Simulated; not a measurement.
# ScMo3: what a guessed cell relaxes into, part 3 of 3

Aim: relax a trial structure of ScMo3 and see where it ends.

DFT PBE, scalar-relativistic, plane waves, PAW.

## (6) Changing settings: dispersion d3bjatm

input.yaml

```yaml
crystal:
  lattice:
    - [3.0799401539, 0.0, 0.0]
    - [-1.539970077, 2.6673064154, 0.0]
    - [0.0, 0.0, 8.6144395784]
  atoms:
    - { symbol: Sc, position: [0.0, 0.0, 0.0] }
    - { symbol: Mo, position: [0.0, 0.0, 0.5] }
    - { symbol: Mo, position: [0.3333333333, 0.6666666667, 0.2732423707] }
    - { symbol: Mo, position: [0.3333333333, 0.6666666667, 0.7267576293] }
basis:
  ecutwfc: 420
kpoints:
  mp_grid: { grid: [18, 18, 6] }
hamiltonian:
  xc: pbe
  dispersion: d3bjatm
scf:
  occupations: { method: gaussian, width: 0.1 }
output:
  forces: true
  eigenvalues: true
  stress: true
```

Started as:

```sh
$ dft run input.yaml --threads 1 --pin off --max-ram 2560MiB --backend cpu --events-out ev --progress --plain --runs-dir out
```

Log, cut to the lines that bear on the results:

```text
Warning: RAYON_NUM_THREADS=1 ignored (pool sized by the plan → 1); use --threads N
[...]
Pseudopotentials: kind: paw
Pseudopotential: Sc, paw, valence charge 11, recommended cutoff 420 eV (normal), Sc.paw
Pseudopotential: Mo, paw, valence charge 14, recommended cutoff 420 eV (normal), Mo.paw
Functional definition: PBE
[...]
Crystal: 4 atoms, lattice volume = 70.769 Å³
[...]
--- Forces (eV/Å), atoms counted from 1 ---
  atom   1  Sc     0.00000000    -0.00000000    -0.00000000
  atom   2  Mo     0.00000000    -0.00000000     0.00000000
  atom   3  Mo     0.00000000     0.00000000     0.02905771
  atom   4  Mo     0.00000000     0.00000000    -0.02905771
[...]
--- Stress (GPa, compression-positive) ---
       -4.606196       0.000000       0.000000
        0.000000      -4.606196      -0.000000
        0.000000      -0.000000      -4.534248
  P = ⅓ Tr σ = -4.5822 GPa (-45.822 kbar)
--- Band table (eV; the first three rows and the last of 148) ---
[...]
```

It took 83 s on 1 thread of Intel Xeon at 2.50GHz (Skylake/Cascade Lake), shared host; peak memory 0.54 GiB.

| run | ending | energy change | pressure (GPa) | gap (eV) | force (eV/Å) | cycles | time |
| --- | --- | --- | --- | --- | --- | --- | --- |
| step 5 | converged | 0 | 0.0 | 0.00 | 0.00 | - | 7.7 min |
| variant | converged | -546.2 meV/atom (offset of the dispersion model) | -4.6 | 0.00 | 0.03 | 6 | 83 s |

Changing the dispersion term moves the energy by -546.2 meV/atom, and the pressure goes from 0.0 to -4.6 GPa and the largest force goes from 0.00 to 0.03 eV/Å. The dispersion term adds attraction between atoms and pulls the pressure down.

## (7) Outcome

This closing draws on all 3 parts. Changes of volume or cell count from the first structure of part 1.

| quantity | value |
| --- | --- |
| symmetry at the end (tolerance 0.05 Å) | space group P-6m2 (No. 187) |
| conventional cell | a = 3.080 Å, b = 3.080 Å, c = 8.614 Å, α = 90.00°, β = 90.00°, γ = 120.00° |
| volume | 17.69 Å³/atom |
| energy over the elements | +0.44 eV/atom |
| gap on the mesh | none (metal) |

In words: The space group P-6m2 (No. 187) is kept, and the volume per atom grows by 8.5 % from the first guess. The formation energy is positive, so the separate elements lie lower. No finished test with a distortion of lower symmetry is shown, so the end may be a saddle point. Other magnetic orders were not searched.
